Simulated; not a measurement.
**Si (Fd-3m): all-electron equation of state in Python**

Where is the equilibrium volume of Si (Fd-3m) with all electrons, and how stiff is it? Aim: an all-electron equation of state, for Si (Fd-3m), run from a script.

The COD entry's cell or inner coordinates are ideal or old and differ from later refinements, so a difference from it is no clean test against experiment.

Program: an electronic-structure code through its Python package. Level of theory: DFT PBE, all-electron LAPW. These are calculated values, not measurements.

**1. The system**

Symmetry: Fd-3m, No. 227, cubic system. Conventional cell: a = 5.427 Å, b = 5.427 Å, c = 5.427 Å, α = 90.00°, β = 90.00°, γ = 90.00°. Si (site symmetry -43m) is surrounded by 4 Si at 2.35 Å.

No structure file is read: the coordinates are typed or built in the script.

**2. Script**

si.py

```python
# -*- coding: utf-8 -*-
'''All-electron equation of state of Si.'''

import dft as az
from ase.eos import EquationOfState
from ase.units import GPa
import numpy as np

FUNCTIONAL = 'PBE'
SMEARING = 'fixed'
KGRID = (6, 6, 6)

VECTORS = np.array([
    [0.0, 2.71356, 2.71356],
    [2.71356, 0.0, 2.71356],
    [2.71356, 2.71356, 0.0],
])
SITES = [
    ('Si', (0.75, 0.75, 0.75)),
    ('Si', (0.5, 0.5, 0.5)),
]


def crystal_on(cell):
    crystal = az.Crystal(lattice=az.Lattice.of(cell))
    for symbol, position in SITES:
        crystal = crystal.atom(symbol, position)
    return crystal

volumes, energies = [], []
for scale in np.linspace(0.94, 1.06, 5):
    cell = VECTORS * scale ** (1 / 3)
    base = (
        crystal_on(cell).calculation()
        .functional(FUNCTIONAL)
        .occupations(SMEARING)
        .kpoints(*KGRID)  # the mesh must be finer for metals
        .pseudopotentials('all_electron', lapw=True)
    )
    summary = base.run(threads=1).report
    volumes.append(abs(np.linalg.det(cell)) / len(SITES))
    energies.append(summary['free_energy_ev'] / len(SITES))
    print(f'{scale:.3f} {volumes[-1]:9.4f} A^3/atom {energies[-1]:16.5f} eV/atom  (estimated basis error {1000 * summary["lapw_basis_errors"]["total_ev_per_atom"]:.2f} meV/atom)')
v0, e0, bulk = EquationOfState(volumes, energies, eos='birchmurnaghan').fit()
print(f'V0 = {v0:.4f} A^3/atom, B0 = {bulk / GPa:.1f} GPa')
```

**3. The calls as engine input**

The package turns the script's settings into the engine's input (first run):

```yaml
crystal:
  lattice:
    - [0.0, 2.6581656811661993, 2.6581656811661993]
    - [2.6581656811661993, 0.0, 2.6581656811661993]
    - [2.6581656811661993, 2.6581656811661993, 0.0]
  atoms:
    - { symbol: Si, position: [0.75, 0.75, 0.75] }
    - { symbol: Si, position: [0.5, 0.5, 0.5] }
kpoints:
  mp_grid:
    grid: [6, 6, 6]
hamiltonian:
  xc: pbe
  pseudopotentials:
    kind: all_electron
    lapw: {}
scf:
  occupations:
    method: fixed
```

**4. Running it**

Launch:

```console
> python si.py
```

Output:

```text
0.940   18.7822 A^3/atom      -7892.21244 eV/atom  (estimated basis error 0.12 meV/atom)
0.970   19.3816 A^3/atom      -7892.23960 eV/atom  (estimated basis error 0.12 meV/atom)
1.000   19.9810 A^3/atom      -7892.25385 eV/atom  (estimated basis error 0.12 meV/atom)
1.030   20.5805 A^3/atom      -7892.25702 eV/atom  (estimated basis error 0.12 meV/atom)
1.060   21.1799 A^3/atom      -7892.25071 eV/atom  (estimated basis error 0.12 meV/atom)
V0 = 20.4677 A^3/atom, B0 = 88.9 GPa
```

Wall time 10 s (1 thread of Arm Neoverse V2, shared host); peak memory 0.31 GiB.

**5. What changed from run to run**

The engine's inputs for some of the other runs:

Run 3, against run 1:

```diff
@@ -3,3 +3,3 @@
-    - [0.0, 2.6581656811661993, 2.6581656811661993]
-    - [2.6581656811661993, 0.0, 2.6581656811661993]
-    - [2.6581656811661993, 2.6581656811661993, 0.0]
+    - [0.0, 2.71356, 2.71356]
+    - [2.71356, 0.0, 2.71356]
+    - [2.71356, 2.71356, 0.0]
```

Run 4, against run 1:

```diff
@@ -3,3 +3,3 @@
-    - [0.0, 2.6581656811661993, 2.6581656811661993]
-    - [2.6581656811661993, 0.0, 2.6581656811661993]
-    - [2.6581656811661993, 2.6581656811661993, 0.0]
+    - [0.0, 2.740428678092612, 2.740428678092612]
+    - [2.740428678092612, 0.0, 2.740428678092612]
+    - [2.740428678092612, 2.740428678092612, 0.0]
```

Run 5, against run 1:

```diff
@@ -3,3 +3,3 @@
-    - [0.0, 2.6581656811661993, 2.6581656811661993]
-    - [2.6581656811661993, 0.0, 2.6581656811661993]
-    - [2.6581656811661993, 2.6581656811661993, 0.0]
+    - [0.0, 2.7667805704120294, 2.7667805704120294]
+    - [2.7667805704120294, 0.0, 2.7667805704120294]
+    - [2.7667805704120294, 2.7667805704120294, 0.0]
```

**6. The engine's runs**

One row for each of the 5 runs:

| run | volume (Å³/atom) | energy from run 4 (meV/atom) | gap on the mesh (eV) | SCF cycles | CPU time (s) |
| --- | --- | --- | --- | --- | --- |
| 1 | 18.782 | 44.58 | 0.57 | 6 | 1.9 |
| 2 | 19.382 | 17.42 | 0.64 | 6 | 1.9 |
| 3 | 19.981 | 3.17 | 0.70 | 6 | 1.9 |
| 4 | 20.580 | 0.00 | 0.76 | 6 | 1.9 |
| 5 | 21.180 | 6.31 | 0.80 | 6 | 1.9 |

**7. Summary of results**

| quantity | value |
| --- | --- |
| runs compared | 5 |
| range of energy | 44.58 meV/atom |
| lowest point, volume (Å³/atom) | 20.580 |
| equilibrium volume (fit) | 20.47 Å³/atom |
| bulk modulus (fit) | 89 GPa |

**Reading.** A third-order Birch-Murnaghan fit through the 5 points has its minimum at 20.47 Å³ an atom, 2.4 % above the typed cell, with a bulk modulus of 89 GPa and dB/dP = 4.2. From that minimum the energy rises by 44.8 meV an atom on the compressed side and 6.5 meV on the expanded side. All-electron totals depend on functional, relativistic treatment and basis; only differences at equal settings carry meaning. Of the deposited cell: the entry's cell lengths or inner coordinates differ somewhat from later room-temperature determinations.
